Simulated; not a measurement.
**CH4AlNO: inputs that go wrong**

Aim: try 3 inputs for CH4AlNO as typed, read how each ends, and find what has to change.

Computed with an electronic-structure code, Gaussian basis. Level: the settings change from run to run.

## (1) The relaxed structure

The geometry comes from an earlier relaxation with PBE0-D4 in a triple-zeta def2 set; it is a stationary point, not always the lowest conformer.

SMILES `[NH2][Al]1[CH2][O]1`, 8 atoms, charge 0, spin multiplicity 1.

Atoms are counted from 1 here; the program's logs count them from 0.

Bond lengths: N1–Al2 1.751 Å, N1–H5 1.007 Å, N1–H6 1.006 Å, Al2–C3 1.875 Å, Al2–O4 1.703 Å, C3–O4 1.494 Å, C3–H7 1.091 Å, C3–H8 1.091 Å. Angles: Al2–N1–H5 124.6°, Al2–N1–H6 124.7°, H5–N1–H6 110.6°, N1–Al2–C3 170.1°, N1–Al2–O4 140.8°, C3–Al2–O4 49.1°, Al2–C3–O4 59.5°, Al2–C3–H7 123.8°, Al2–C3–H8 123.8°, O4–C3–H7 112.4°, O4–C3–H8 112.4°, H7–C3–H8 110.9°, Al2–O4–C3 71.4°.

## (2) Try 1

in.yaml

```yaml
crystal:
  periodic: [false, false, false]
  atoms:
    - {symbol: N, position_ang: [-1.190692, 1.544629, -0.529451]}
    - {symbol: Al, position_ang: [0.030250, -0.093630, -0.325433]}
    - {symbol: C, position_ang: [0.894576, -1.394978, 0.338313]}
    - {symbol: O, position_ang: [0.327359, -1.300099, -0.823586]}
    - {symbol: H, position_ang: [-1.700370, 1.607062, -1.359438]}
    - {symbol: H, position_ang: [-0.896086, 2.406505, 0.225093]}
    - {symbol: H, position_ang: [0.680246, -2.188826, 1.141643]}
    - {symbol: H, position_ang: [1.944738, -1.377232, 0.350833]}
basis:
  gaussian: {orbitals: def2-SVPD, fitting: {mean_field: def2-universal-jkfit}, nuclear_model: gaussian}
hamiltonian: {xc: {name: M06-2X}}
output: {forces: true}
```

On the command line:

```bash
$ dft run in.yaml --threads 2 --pin off --events-out ev --progress --plain --max-ram 4352MiB
```

What it wrote:

```text
Error: YAML parse error: error: line 14 column 19: hamiltonian.xc: no functional is named "M06-2X"; the names, which are not case-sensitive, are SVWN5, SPW92, PBE, PBE0, PBEsol, revPBE, revPBE0, RPBE, rPW86-PBE, HSE06, wPBEh, LC-wPBE, HISS, HF, BLYP, B3LYP, B3LYP5, BHLYP, CAM-B3LYP, r2SCAN, r2SCANh, r2SCAN0, r2SCAN50, B97, wB97, wB97X, wB97X-V, B97M-V, wB97M-V, B2PLYP, B2GP-PLYP, PBE0-DH, PBE-QIDH
  --> <input>:14:19
   |
12 | basis:
13 |   gaussian: {orbitals: def2-SVPD, fitting: {mean_field: def2-universal-jkfit}, nucl…
14 | hamiltonian: {xc: {name: M06-2X}}
   |                   ^ hamiltonian.xc: no functional is named "M06-2X"; the names, which are not case-sensitive, are SVWN5, SPW92, PBE, PBE0, PBEsol, revPBE, revPBE0, RPBE, rPW86-PBE, HSE06, wPBEh, LC-wPBE, HISS, HF, BLYP, B3LYP, B3LYP5, BHLYP, CAM-B3LYP, r2SCAN, r2SCANh, r2SCAN0, r2SCAN50, B97, wB97, wB97X, wB97X-V, B97M-V, wB97M-V, B2PLYP, B2GP-PLYP, PBE0-DH, PBE-QIDH
15 | output: {forces: true}
   |
```

Run time: 0.05 s. Hardware: 2 threads of Arm Neoverse V1, shared host.

**Diagnosis.** The program refused the input. The method's name isn't one that the program takes here. Its coordinates are also moved off the relaxed structure. Cure: name a functional that the program knows.

## (3) Try 2

in.yaml

```yaml
crystal:
  periodic: [false, false, false]
  atoms:
    - {symbol: N, position_ang: [-0.973317, 1.634847, -0.392120]}
    - {symbol: Al, position_ang: [-0.098818, 0.149833, -0.082508]}
    - {symbol: C, position_ang: [0.895869, -1.311767, 0.540660]}
    - {symbol: O, position_ang: [0.318450, -1.319071, -0.837282]}
    - {symbol: H, position_ang: [-1.445650, 1.851730, -1.254725]}
    - {symbol: H, position_ang: [-1.073451, 2.389053, 0.266260]}
    - {symbol: H, position_ang: [0.483122, -2.102197, 1.168738]}
    - {symbol: H, position_ang: [1.985896, -1.349529, 0.535178]}
basis:
  gaussian: {orbitals: cc-pVDZ}
hamiltonian: {xc: {name: HF}}
correlation: {method: mp2, frozen_orbitals: {N: 9}}
```

The command is unchanged.

What it wrote:

```text
Functional definition: HF
  name "HF"
  cite "Fock, Z. Phys. 61, 126 (1930) doi:10.1007/BF01340294"
  parent pbe
  exchange = exact_x
  correlation = 0
Error: "frozen_orbitals" has no count for Al
```

Wall time 0.05 s (2 threads of Arm Neoverse V1, shared host).

What is wrong: Refused before any calculation. Frozen orbitals are typed for one element alone, and the program wants a count for each. Fix: leave frozen_orbitals out, or give every element a count that its core really has.

## (4) Try 3

in.yaml

```yaml
crystal:
  periodic: [false, false, false]
  atoms:
    - {symbol: N, position_ang: [-0.973317, 1.634847, -0.392120]}
    - {symbol: Al, position_ang: [-0.098818, 0.149833, -0.082508]}
    - {symbol: C, position_ang: [0.895869, -1.311767, 0.540660]}
    - {symbol: O, position_ang: [0.318450, -1.319071, -0.837282]}
    - {symbol: H, position_ang: [-1.445650, 1.851730, -1.254725]}
    - {symbol: H, position_ang: [-1.073451, 2.389053, 0.266260]}
    - {symbol: H, position_ang: [0.483122, -2.102197, 1.168738]}
    - {symbol: H, position_ang: [1.985896, -1.349529, 0.535178]}
basis:
  gaussian: {orbitals: def2-mTZVPP, fitting: {mean_field: cc-pVTZ-jkfit}}
hamiltonian: {xc: {name: wB97M-V}}
scf: {lower_state_search: full}
kpoints: {mp_grid: {grid: [2, 2, 2]}}
output: {forces: true}
```

Launched as before.

What it wrote:

```text
Error: invalid value for `basis.gaussian`: such a run doesn't read kpoints; remove what it names
```

Run time: 0.05 s. Hardware: 2 threads of Arm Neoverse V1, shared host.

**Diagnosis.** The program refused the input. The input holds a key that doesn't belong there. 

## (5) How the tries ended

```
try                level    ended                                                                                    cause    time
  1     M06-2X/def2-SVPD  refused                                  the method's name isn't one that the program takes here  0.05 s
  2          MP2/cc-pVDZ  refused  frozen orbitals are typed for one element alone, and the program wants a count for each  0.05 s
  3  wB97M-V/def2-mTZVPP  refused                                          the input holds a key that doesn't belong there  0.05 s
```

In words: 3 refused. A refusal costs next to no computing time.
